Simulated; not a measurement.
**GeH2O (singlet): PBE, BLYP, r2SCAN, B97M-V, PBE0, B3LYP, wB97M-V, B2PLYP over vertical spin and charge gaps, def2-QZVPP**

How well do these functionals follow the top wave-function level for GeH2O (singlet) over vertical spin and charge gaps?

Program: an electronic-structure code, Gaussian basis. Level of theory: def2-QZVPP, all electrons in the functionals, frozen cores in the correlation of double hybrids and RPA. These are calculated values, not measurements.

To be run: PBE, BLYP, r2SCAN, B97M-V, PBE0, B3LYP, wB97M-V, B2PLYP, at charge 0, singlet; charge 0, triplet; charge 1, doublet.

6 further runs of the same task are left out: 6 set aside as unsound or not needed.

## (1) The system

The geometry is a PBE0/def2-TZVP stationary point (not a proven minimum). No spin-orbit coupling is included. The filled d shell of Ge may be among the frozen orbitals whatever the setting's name suggests; the logs give the count.

4 atoms, charge 0, spin multiplicity 1.

Atoms are counted from 1 here; the program's logs count them from 0.

Bond lengths: Ge1–O2 1.632 Å, Ge1–H3 1.542 Å, Ge1–H4 1.542 Å. Angles: O2–Ge1–H3 123.4°, O2–Ge1–H4 123.4°, H3–Ge1–H4 113.2°.

No dispersion term is added; B97M-V, wB97M-V hold VV10 nonlocal correlation. B3LYP takes the VWN-RPA correlation.

The geometry shown and the zero of energy belong to the point charge 0, singlet. The yardstick, RCCSD(T), and other wave-function levels (R restricted, U unrestricted, valence and pair active spaces) come from earlier runs.

## (2) PBE, charge 0, singlet

in.yaml

```yaml
crystal:
  periodic: [false, false, false]
  atoms:
    - {symbol: Ge, position_ang: [0.000000, 0.000000, 0.269193]}
    - {symbol: O, position_ang: [0.000000, 0.000000, -1.363087]}
    - {symbol: H, position_ang: [0.000000, 1.286605, 1.118308]}
    - {symbol: H, position_ang: [0.000000, -1.286605, 1.118308]}
basis:
  gaussian: {orbitals: "def2-QZVPP.json"}
hamiltonian: {xc: {name: PBE}}
output: {orbitals: {seedname: orbitals}}
```

Command:

```bash
> dft run in.yaml --threads 2 --pin off --events-out ev --progress --plain --max-ram 24576MiB --backend cuda --devices 0, --max-vram 18GiB
```

The program printed:

```text
Functional definition: PBE
  name "PBE"
  cite "Perdew, Burke & Ernzerhof, Phys. Rev. Lett. 77, 3865 (1996) doi:10.1103/PhysRevLett.77.3865"
  parent pbe
  parameter kappa = 0.804
  parameter beta = 0.06672455060314922
  exchange = pbe_x(kappa = kappa, mu = beta*pi^2/3)
  correlation = pbe_c(beta = beta)
811 factors; their error is unknown
mean field evaluation 1: about -58577.0706 eV, gradient 8.1e1 eV
mean field evaluation 2: about -58384.3502 eV, gradient 2.1e2 eV
mean field evaluation 4: about -58587.9655 eV, gradient 2.1e1 eV
mean field evaluation 8: about -58588.2589 eV, gradient 8.4e-2 eV
mean field evaluation 16: about -58588.2455 eV, gradient 9.8e-6 eV
mean field -58588.24549001 eV, -2153.0783092189 hartree, gradient 9.7e-6 eV, S^2 0.000000; 0 other end points of the search recorded, 0 dependent functions left out
reference -58588.24552738 eV, -2153.0783105922 hartree; 21, 21 occupied and 185, 185 virtual orbitals, 811 factors
Total energy: -58588.24552738 eV, -2153.0783105922 hartree
```

Wall time 3.7 s (1 × H100 (card shared with other runs) with 2 threads of AMD EPYC 7R13, shared host); peak host memory 0.77 GiB.

## (3) PBE, charge 0, triplet

Changes to in.yaml since step 2:

```diff
@@ -9,2 +9,3 @@
   gaussian: {orbitals: "def2-QZVPP.json"}
+magnetization: {spin_polarized: true, initial_magnetization: 2}
 hamiltonian: {xc: {name: PBE}}
```

The command is unchanged.

The program printed:

```text
Functional definition: PBE
  name "PBE"
  cite "Perdew, Burke & Ernzerhof, Phys. Rev. Lett. 77, 3865 (1996) doi:10.1103/PhysRevLett.77.3865"
  parent pbe
  parameter kappa = 0.804
  parameter beta = 0.06672455060314922
  exchange = pbe_x(kappa = kappa, mu = beta*pi^2/3)
  correlation = pbe_c(beta = beta)
811 factors; their error is unknown
mean field evaluation 1: about -58577.1067 eV, gradient 4.9e1 eV
mean field evaluation 2: about -58430.9815 eV, gradient 1.5e2 eV
mean field evaluation 4: about -58582.5254 eV, gradient 2.5e1 eV
mean field evaluation 8: about -58585.1790 eV, gradient 1.9e-1 eV
mean field evaluation 16: about -58585.1656 eV, gradient 4.0e-4 eV
mean field evaluation 32: about -58584.5069 eV, gradient 1.2e0 eV
mean field -58585.16561437 eV, -2152.9651258764 hartree, gradient 3.5e-5 eV, S^2 2.004154; 4 other end points of the search recorded, 0 dependent functions left out
reference -58585.16565550 eV, -2152.9651273882 hartree; 22, 20 occupied and 184, 186 virtual orbitals, 811 factors
Total energy: -58585.16565550 eV, -2152.9651273882 hartree
```

It took 7 s on 1 × H100 (card shared with other runs) with 2 threads of AMD EPYC 7R13, shared host; peak host memory 0.79 GiB.

From the report: ⟨S²⟩ of the determinant 2.004 (pure triplet: 2.00).

From charge 0, singlet: +297.2 kJ/mol.

## (4) PBE, charge 1, doublet

Changes to in.yaml since step 3:

```diff
@@ -9,3 +9,4 @@
   gaussian: {orbitals: "def2-QZVPP.json"}
-magnetization: {spin_polarized: true, initial_magnetization: 2}
+total_charge: 1
+magnetization: {spin_polarized: true, initial_magnetization: 1}
 hamiltonian: {xc: {name: PBE}}
```

Launched as before.

The program printed:

```text
Functional definition: PBE
  name "PBE"
  cite "Perdew, Burke & Ernzerhof, Phys. Rev. Lett. 77, 3865 (1996) doi:10.1103/PhysRevLett.77.3865"
  parent pbe
  parameter kappa = 0.804
  parameter beta = 0.06672455060314922
  exchange = pbe_x(kappa = kappa, mu = beta*pi^2/3)
  correlation = pbe_c(beta = beta)
811 factors; their error is unknown
mean field evaluation 1: about -58544.0415 eV, gradient 9.5e1 eV
mean field evaluation 2: about -58236.9860 eV, gradient 1.8e2 eV
mean field evaluation 4: about -58577.3927 eV, gradient 1.7e1 eV
mean field evaluation 8: about -58578.1260 eV, gradient 1.3e0 eV
mean field evaluation 16: about -58578.1195 eV, gradient 1.0e-4 eV
mean field evaluation 32: about -58576.6573 eV, gradient 9.3e0 eV
mean field -58578.11946682 eV, -2152.7061847303 hartree, gradient 2.1e-5 eV, S^2 0.755921; 4 other end points of the search recorded, 0 dependent functions left out
reference -58578.11950208 eV, -2152.7061860259 hartree; 21, 20 occupied and 185, 186 virtual orbitals, 811 factors
Total energy: -58578.11950208 eV, -2152.7061860259 hartree
```

It took 6 s on 1 × H100 (card shared with other runs) with 2 threads of AMD EPYC 7R13, shared host; peak host memory 0.79 GiB.

From the report: ⟨S²⟩ of the determinant 0.756 (pure doublet: 0.75).

From charge 0, singlet: +977.0 kJ/mol.

## (5) BLYP, charge 0, singlet

Changes to in.yaml since step 4:

```diff
@@ -9,5 +9,2 @@
   gaussian: {orbitals: "def2-QZVPP.json"}
-total_charge: 1
-magnetization: {spin_polarized: true, initial_magnetization: 1}
-hamiltonian: {xc: {name: PBE}}
-output: {orbitals: {seedname: orbitals}}
+hamiltonian: {xc: {name: BLYP}}
```

Same command.

The program printed:

```text
Functional definition: BLYP
  name "BLYP"
  cite "Becke, Phys. Rev. A 38, 3098 (1988) doi:10.1103/PhysRevA.38.3098"
  cite "Lee, Yang & Parr, Phys. Rev. B 37, 785 (1988) doi:10.1103/PhysRevB.37.785"
  parameter beta = 0.0042
  parameter a = 0.04918
  parameter b = 0.132
  parameter c = 0.2533
  parameter d = 0.349
  exchange = b88_x(beta = beta)
  correlation = lyp_c(a = a, b = b, c = c, d = d)
811 factors; their error is unknown
mean field evaluation 1: about -58588.2759 eV, gradient 8.5e1 eV
mean field evaluation 2: about -58389.1569 eV, gradient 2.2e2 eV
mean field evaluation 4: about -58600.0886 eV, gradient 2.2e1 eV
mean field evaluation 8: about -58600.4333 eV, gradient 7.7e-2 eV
mean field evaluation 16: about -58600.4199 eV, gradient 9.6e-6 eV
mean field -58600.41987173 eV, -2153.5257094947 hartree, gradient 9.5e-6 eV, S^2 0.000000; 0 other end points of the search recorded, 0 dependent functions left out
reference -58600.42016467 eV, -2153.5257202603 hartree; 21, 21 occupied and 185, 185 virtual orbitals, 811 factors
Total energy: -58600.42016467 eV, -2153.5257202603 hartree
```

It took 3.7 s on 1 × H100 (card shared with other runs) with 2 threads of AMD EPYC 7R13, shared host; peak host memory 0.77 GiB.

## (6) BLYP, charge 0, triplet

Changes to in.yaml since step 5:

```diff
@@ -9,2 +9,3 @@
   gaussian: {orbitals: "def2-QZVPP.json"}
+magnetization: {spin_polarized: true, initial_magnetization: 2}
 hamiltonian: {xc: {name: BLYP}}
```

Launched as before.

The program printed:

```text
Functional definition: BLYP
  name "BLYP"
  cite "Becke, Phys. Rev. A 38, 3098 (1988) doi:10.1103/PhysRevA.38.3098"
  cite "Lee, Yang & Parr, Phys. Rev. B 37, 785 (1988) doi:10.1103/PhysRevB.37.785"
  parameter beta = 0.0042
  parameter a = 0.04918
  parameter b = 0.132
  parameter c = 0.2533
  parameter d = 0.349
  exchange = b88_x(beta = beta)
  correlation = lyp_c(a = a, b = b, c = c, d = d)
811 factors; their error is unknown
mean field evaluation 1: about -58588.3026 eV, gradient 5.2e1 eV
mean field evaluation 2: about -58430.2046 eV, gradient 1.5e2 eV
mean field evaluation 4: about -58594.1272 eV, gradient 2.8e1 eV
mean field evaluation 8: about -58597.2856 eV, gradient 2.7e-1 eV
mean field evaluation 16: about -58597.2723 eV, gradient 5.4e-5 eV
mean field evaluation 32: about -58596.5280 eV, gradient 5.2e-6 eV
mean field -58597.27226499 eV, -2153.4100370807 hartree, gradient 2.0e-5 eV, S^2 2.004066; 4 other end points of the search recorded, 0 dependent functions left out
reference -58597.27256260 eV, -2153.4100480176 hartree; 22, 20 occupied and 184, 186 virtual orbitals, 811 factors
Total energy: -58597.27256260 eV, -2153.4100480176 hartree
```

Wall time 8.5 s (1 × H100 (card shared with other runs) with 2 threads of AMD EPYC 7R13, shared host); peak host memory 0.8 GiB.

From the report: ⟨S²⟩ of the determinant 2.004 (pure triplet: 2.00).

From charge 0, singlet: +303.7 kJ/mol.

## (7) BLYP, charge 1, doublet

Changes to in.yaml since step 6:

```diff
@@ -9,3 +9,4 @@
   gaussian: {orbitals: "def2-QZVPP.json"}
-magnetization: {spin_polarized: true, initial_magnetization: 2}
+total_charge: 1
+magnetization: {spin_polarized: true, initial_magnetization: 1}
 hamiltonian: {xc: {name: BLYP}}
```

The command is unchanged.

The program printed:

```text
Functional definition: BLYP
  name "BLYP"
  cite "Becke, Phys. Rev. A 38, 3098 (1988) doi:10.1103/PhysRevA.38.3098"
  cite "Lee, Yang & Parr, Phys. Rev. B 37, 785 (1988) doi:10.1103/PhysRevB.37.785"
  parameter beta = 0.0042
  parameter a = 0.04918
  parameter b = 0.132
  parameter c = 0.2533
  parameter d = 0.349
  exchange = b88_x(beta = beta)
  correlation = lyp_c(a = a, b = b, c = c, d = d)
811 factors; their error is unknown
mean field evaluation 1: about -58554.8547 eV, gradient 9.7e1 eV
mean field evaluation 2: about -58243.9498 eV, gradient 1.8e2 eV
mean field evaluation 4: about -58589.3825 eV, gradient 1.9e1 eV
mean field evaluation 8: about -58590.3777 eV, gradient 1.1e0 eV
mean field evaluation 16: about -58590.3696 eV, gradient 1.2e-4 eV
mean field evaluation 32: about -58588.9236 eV, gradient 9.0e0 eV
mean field -58590.36962527 eV, -2153.1563697497 hartree, gradient 3.1e-5 eV, S^2 0.756067; 4 other end points of the search recorded, 0 dependent functions left out
reference -58590.36989445 eV, -2153.1563796421 hartree; 21, 20 occupied and 185, 186 virtual orbitals, 811 factors
Total energy: -58590.36989445 eV, -2153.1563796421 hartree
```

Wall time 7.5 s (1 × H100 (card shared with other runs) with 2 threads of AMD EPYC 7R13, shared host); peak host memory 0.79 GiB.

From the report: ⟨S²⟩ of the determinant 0.756 (pure doublet: 0.75).

From charge 0, singlet: +969.7 kJ/mol.

## (8) r2SCAN, charge 0, singlet

Changes to in.yaml since step 7:

```diff
@@ -9,4 +9,2 @@
   gaussian: {orbitals: "def2-QZVPP.json"}
-total_charge: 1
-magnetization: {spin_polarized: true, initial_magnetization: 1}
-hamiltonian: {xc: {name: BLYP}}
+hamiltonian: {xc: {name: r2SCAN}}
```

Launched as before.

The program printed:

```text
Functional definition: r2SCAN
  name "r2SCAN"
  cite "Furness, Kaplan, Ning, Perdew & Sun, J. Phys. Chem. Lett. 11, 8208 (2020) doi:10.1021/acs.jpclett.0c02405"
  cite "Furness, Kaplan, Ning, Perdew & Sun, J. Phys. Chem. Lett. 11, 9248 (2020) doi:10.1021/acs.jpclett.0c03077"
  parent r2scan
  parameter k0 = 0.174
  parameter k1 = 0.065
  parameter a1 = 4.9479
  exchange = r2scan_x(k0 = k0, k1 = k1, a1 = a1)
  correlation = r2scan_c
811 factors; their error is unknown
mean field evaluation 1: about -58587.7922 eV, gradient 7.4e1 eV
mean field evaluation 2: about -58412.0690 eV, gradient 2.0e2 eV
mean field evaluation 4: about -58597.3480 eV, gradient 1.5e1 eV
mean field evaluation 8: about -58597.5247 eV, gradient 7.5e-2 eV
mean field evaluation 16: about -58597.5157 eV, gradient 3.3e-5 eV
mean field -58597.51566338 eV, -2153.4189818064 hartree, gradient 3.3e-5 eV, S^2 0.000000; 0 other end points of the search recorded, 0 dependent functions left out
reference -58597.51567530 eV, -2153.4189822445 hartree; 21, 21 occupied and 185, 185 virtual orbitals, 811 factors
Total energy: -58597.51567530 eV, -2153.4189822445 hartree
```

It took 3.9 s on 1 × H100 (card shared with other runs) with 2 threads of AMD EPYC 7R13, shared host; peak host memory 0.77 GiB.

## (9) r2SCAN, charge 0, triplet

Changes to in.yaml since step 8:

```diff
@@ -9,2 +9,3 @@
   gaussian: {orbitals: "def2-QZVPP.json"}
+magnetization: {spin_polarized: true, initial_magnetization: 2}
 hamiltonian: {xc: {name: r2SCAN}}
```

Same command.

The program printed:

```text
Functional definition: r2SCAN
  name "r2SCAN"
  cite "Furness, Kaplan, Ning, Perdew & Sun, J. Phys. Chem. Lett. 11, 8208 (2020) doi:10.1021/acs.jpclett.0c02405"
  cite "Furness, Kaplan, Ning, Perdew & Sun, J. Phys. Chem. Lett. 11, 9248 (2020) doi:10.1021/acs.jpclett.0c03077"
  parent r2scan
  parameter k0 = 0.174
  parameter k1 = 0.065
  parameter a1 = 4.9479
  exchange = r2scan_x(k0 = k0, k1 = k1, a1 = a1)
  correlation = r2scan_c
811 factors; their error is unknown
mean field evaluation 1: about -58587.4217 eV, gradient 4.4e1 eV
mean field evaluation 2: about -58470.5355 eV, gradient 1.4e2 eV
mean field evaluation 4: about -58593.7839 eV, gradient 1.5e1 eV
mean field evaluation 8: about -58594.7073 eV, gradient 1.4e-1 eV
mean field evaluation 16: about -58594.6988 eV, gradient 4.6e-4 eV
mean field -58594.69879670 eV, -2153.3154638654 hartree, gradient 2.7e-5 eV, S^2 2.009903; 1 other end points of the search recorded, 0 dependent functions left out
reference -58594.69881286 eV, -2153.3154644591 hartree; 22, 20 occupied and 184, 186 virtual orbitals, 811 factors
Total energy: -58594.69881286 eV, -2153.3154644591 hartree
```

Run time: 5 s. Hardware: 1 × H100 (card shared with other runs) with 2 threads of AMD EPYC 7R13, shared host; peak host memory 0.82 GiB.

From the report: ⟨S²⟩ of the determinant 2.010 (pure triplet: 2.00).

From charge 0, singlet: +271.8 kJ/mol.

## (10) r2SCAN, charge 1, doublet

Changes to in.yaml since step 9:

```diff
@@ -9,3 +9,4 @@
   gaussian: {orbitals: "def2-QZVPP.json"}
-magnetization: {spin_polarized: true, initial_magnetization: 2}
+total_charge: 1
+magnetization: {spin_polarized: true, initial_magnetization: 1}
 hamiltonian: {xc: {name: r2SCAN}}
```

Launched as before.

The program printed:

```text
Functional definition: r2SCAN
  name "r2SCAN"
  cite "Furness, Kaplan, Ning, Perdew & Sun, J. Phys. Chem. Lett. 11, 8208 (2020) doi:10.1021/acs.jpclett.0c02405"
  cite "Furness, Kaplan, Ning, Perdew & Sun, J. Phys. Chem. Lett. 11, 9248 (2020) doi:10.1021/acs.jpclett.0c03077"
  parent r2scan
  parameter k0 = 0.174
  parameter k1 = 0.065
  parameter a1 = 4.9479
  exchange = r2scan_x(k0 = k0, k1 = k1, a1 = a1)
  correlation = r2scan_c
811 factors; their error is unknown
mean field evaluation 1: about -58556.6475 eV, gradient 8.8e1 eV
mean field evaluation 2: about -58277.4145 eV, gradient 1.8e2 eV
mean field evaluation 4: about -58586.6101 eV, gradient 1.5e1 eV
mean field evaluation 8: about -58587.5099 eV, gradient 6.0e-1 eV
mean field evaluation 16: about -58587.5027 eV, gradient 1.6e-3 eV
mean field -58587.50274394 eV, -2153.0510138040 hartree, gradient 2.6e-5 eV, S^2 0.760190; 1 other end points of the search recorded, 0 dependent functions left out
reference -58587.50275667 eV, -2153.0510142721 hartree; 21, 20 occupied and 185, 186 virtual orbitals, 811 factors
Total energy: -58587.50275667 eV, -2153.0510142721 hartree
```

Wall time 6.5 s (1 × H100 (card shared with other runs) with 2 threads of AMD EPYC 7R13, shared host); peak host memory 0.81 GiB.

From the report: ⟨S²⟩ of the determinant 0.760 (pure doublet: 0.75).

From charge 0, singlet: +966.1 kJ/mol.

## (11) B97M-V, charge 0, singlet

Changes to in.yaml since step 10:

```diff
@@ -9,4 +9,2 @@
   gaussian: {orbitals: "def2-QZVPP.json"}
-total_charge: 1
-magnetization: {spin_polarized: true, initial_magnetization: 1}
-hamiltonian: {xc: {name: r2SCAN}}
+hamiltonian: {xc: {name: B97M-V}}
```

The command is unchanged.

The program printed (excerpt; [...] marks lines left out):

```text
Functional definition: B97M-V
  name "B97M-V"
  cite "Mardirossian & Head-Gordon, J. Chem. Phys. 142, 074111 (2015) doi:10.1063/1.4907719"
  cite "Becke, J. Chem. Phys. 107, 8554 (1997) doi:10.1063/1.475007"
  cite "Vydrov & Van Voorhis, J. Chem. Phys. 133, 244103 (2010) doi:10.1063/1.3521275"
  # Of w^i u^j: cxij and so on, Table III.
[...]
  gx(w, u) = cx00 + cx01*u + cx02*u^2 + (cx10 + cx11*u)*w
  gss(w, u) = css00 + css02*u^2 + css10*w + (css32*w^3 + css42*w^4)*u^2
  gos(w, u) = cos00 + cos01*u + cos03*u^3 + cos10*w + cos32*w^3*u^2
[...]
      + integral(e_c_pw_mod_opposite_spin*gos(b97_w_opposite, b97_u_opposite)) + vv10(b, c)
811 factors; their error is unknown
[...]
mean field -58587.62881585 eV, -2153.0556468615 hartree, gradient 2.0e-5 eV, S^2 0.000000; 0 other end points of the search recorded, 0 dependent functions left out
reference -58587.62887132 eV, -2153.0556488997 hartree; 21, 21 occupied and 185, 185 virtual orbitals, 811 factors
Total energy: -58587.62887132 eV, -2153.0556488997 hartree
```

It took 5.5 s on 1 × H100 (card shared with other runs) with 2 threads of AMD EPYC 7R13, shared host; peak host memory 0.8 GiB.

## (12) B97M-V, charge 0, triplet

Changes to in.yaml since step 11:

```diff
@@ -9,2 +9,3 @@
   gaussian: {orbitals: "def2-QZVPP.json"}
+magnetization: {spin_polarized: true, initial_magnetization: 2}
 hamiltonian: {xc: {name: B97M-V}}
```

The command is unchanged.

The program printed (excerpt; [...] marks lines left out):

```text
Functional definition: B97M-V
  name "B97M-V"
  cite "Mardirossian & Head-Gordon, J. Chem. Phys. 142, 074111 (2015) doi:10.1063/1.4907719"
  cite "Becke, J. Chem. Phys. 107, 8554 (1997) doi:10.1063/1.475007"
  cite "Vydrov & Van Voorhis, J. Chem. Phys. 133, 244103 (2010) doi:10.1063/1.3521275"
  # Of w^i u^j: cxij and so on, Table III.
[...]
  gx(w, u) = cx00 + cx01*u + cx02*u^2 + (cx10 + cx11*u)*w
  gss(w, u) = css00 + css02*u^2 + css10*w + (css32*w^3 + css42*w^4)*u^2
  gos(w, u) = cos00 + cos01*u + cos03*u^3 + cos10*w + cos32*w^3*u^2
[...]
      + integral(e_c_pw_mod_opposite_spin*gos(b97_w_opposite, b97_u_opposite)) + vv10(b, c)
811 factors; their error is unknown
[...]
mean field -58584.58868077 eV, -2152.9439239577 hartree, gradient 1.3e-5 eV, S^2 2.007214; 1 other end points of the search recorded, 0 dependent functions left out
reference -58584.58873959 eV, -2152.9439261196 hartree; 22, 20 occupied and 184, 186 virtual orbitals, 811 factors
Total energy: -58584.58873959 eV, -2152.9439261196 hartree
```

Run time: 5.5 s. Hardware: 1 × H100 (card shared with other runs) with 2 threads of AMD EPYC 7R13, shared host; peak host memory 0.86 GiB.

From the report: ⟨S²⟩ of the determinant 2.007 (pure triplet: 2.00).

From charge 0, singlet: +293.3 kJ/mol.

## (13) B97M-V, charge 1, doublet

Changes to in.yaml since step 12:

```diff
@@ -9,3 +9,4 @@
   gaussian: {orbitals: "def2-QZVPP.json"}
-magnetization: {spin_polarized: true, initial_magnetization: 2}
+total_charge: 1
+magnetization: {spin_polarized: true, initial_magnetization: 1}
 hamiltonian: {xc: {name: B97M-V}}
```

Launched as before.

The program printed (excerpt; [...] marks lines left out):

```text
Functional definition: B97M-V
  name "B97M-V"
  cite "Mardirossian & Head-Gordon, J. Chem. Phys. 142, 074111 (2015) doi:10.1063/1.4907719"
  cite "Becke, J. Chem. Phys. 107, 8554 (1997) doi:10.1063/1.475007"
  cite "Vydrov & Van Voorhis, J. Chem. Phys. 133, 244103 (2010) doi:10.1063/1.3521275"
  # Of w^i u^j: cxij and so on, Table III.
[...]
  gx(w, u) = cx00 + cx01*u + cx02*u^2 + (cx10 + cx11*u)*w
  gss(w, u) = css00 + css02*u^2 + css10*w + (css32*w^3 + css42*w^4)*u^2
  gos(w, u) = cos00 + cos01*u + cos03*u^3 + cos10*w + cos32*w^3*u^2
[...]
      + integral(e_c_pw_mod_opposite_spin*gos(b97_w_opposite, b97_u_opposite)) + vv10(b, c)
811 factors; their error is unknown
[...]
mean field -58577.58384170 eV, -2152.6865008699 hartree, gradient 3.3e-5 eV, S^2 0.757729; 1 other end points of the search recorded, 0 dependent functions left out
reference -58577.58389400 eV, -2152.6865027920 hartree; 21, 20 occupied and 185, 186 virtual orbitals, 811 factors
Total energy: -58577.58389400 eV, -2152.6865027920 hartree
```

Wall time 8.5 s (1 × H100 (card shared with other runs) with 2 threads of AMD EPYC 7R13, shared host); peak host memory 0.87 GiB.

From the report: ⟨S²⟩ of the determinant 0.758 (pure doublet: 0.75).

From charge 0, singlet: +969.2 kJ/mol.

## (14) PBE0, charge 0, singlet

Changes to in.yaml since step 13:

```diff
@@ -9,4 +9,3 @@
   gaussian: {orbitals: "def2-QZVPP.json"}
-total_charge: 1
-magnetization: {spin_polarized: true, initial_magnetization: 1}
-hamiltonian: {xc: {name: B97M-V}}
+hamiltonian: {xc: {name: PBE0}}
+output: {orbitals: {seedname: orbitals}}
```

Launched as before.

The program printed:

```text
Functional definition: PBE0
  name "PBE0"
  cite "Adamo & Barone, J. Chem. Phys. 110, 6158 (1999) doi:10.1063/1.478522"
  cite "Perdew, Burke & Ernzerhof, Phys. Rev. Lett. 77, 3865 (1996) doi:10.1103/PhysRevLett.77.3865"
  parent pbe
  parameter a = 0.25
  parameter kappa = 0.804
  parameter beta = 0.06672455060314922
  exchange = (1 - a)*pbe_x(kappa = kappa, mu = beta*pi^2/3) + a*exact_x
  correlation = pbe_c(beta = beta)
858 factors; their error is unknown
mean field evaluation 1: about -58580.6459 eV, gradient 6.9e1 eV
mean field evaluation 2: about -58478.9557 eV, gradient 2.0e2 eV
mean field evaluation 4: about -58589.1016 eV, gradient 9.0e0 eV
mean field evaluation 8: about -58589.1889 eV, gradient 1.0e-1 eV
mean field evaluation 16: about -58589.3294 eV, gradient 8.6e-5 eV
mean field -58589.32935205 eV, -2153.1181404140 hartree, gradient 8.6e-5 eV, S^2 0.000000; 0 other end points of the search recorded, 0 dependent functions left out
reference -58589.32937972 eV, -2153.1181414309 hartree; 21, 21 occupied and 185, 185 virtual orbitals, 858 factors
Total energy: -58589.32937972 eV, -2153.1181414309 hartree
```

It took 4.9 s on 1 × H100 (card shared with other runs) with 2 threads of AMD EPYC 7R13, shared host; peak host memory 0.78 GiB.

(Part 1 of 2 ends here.)
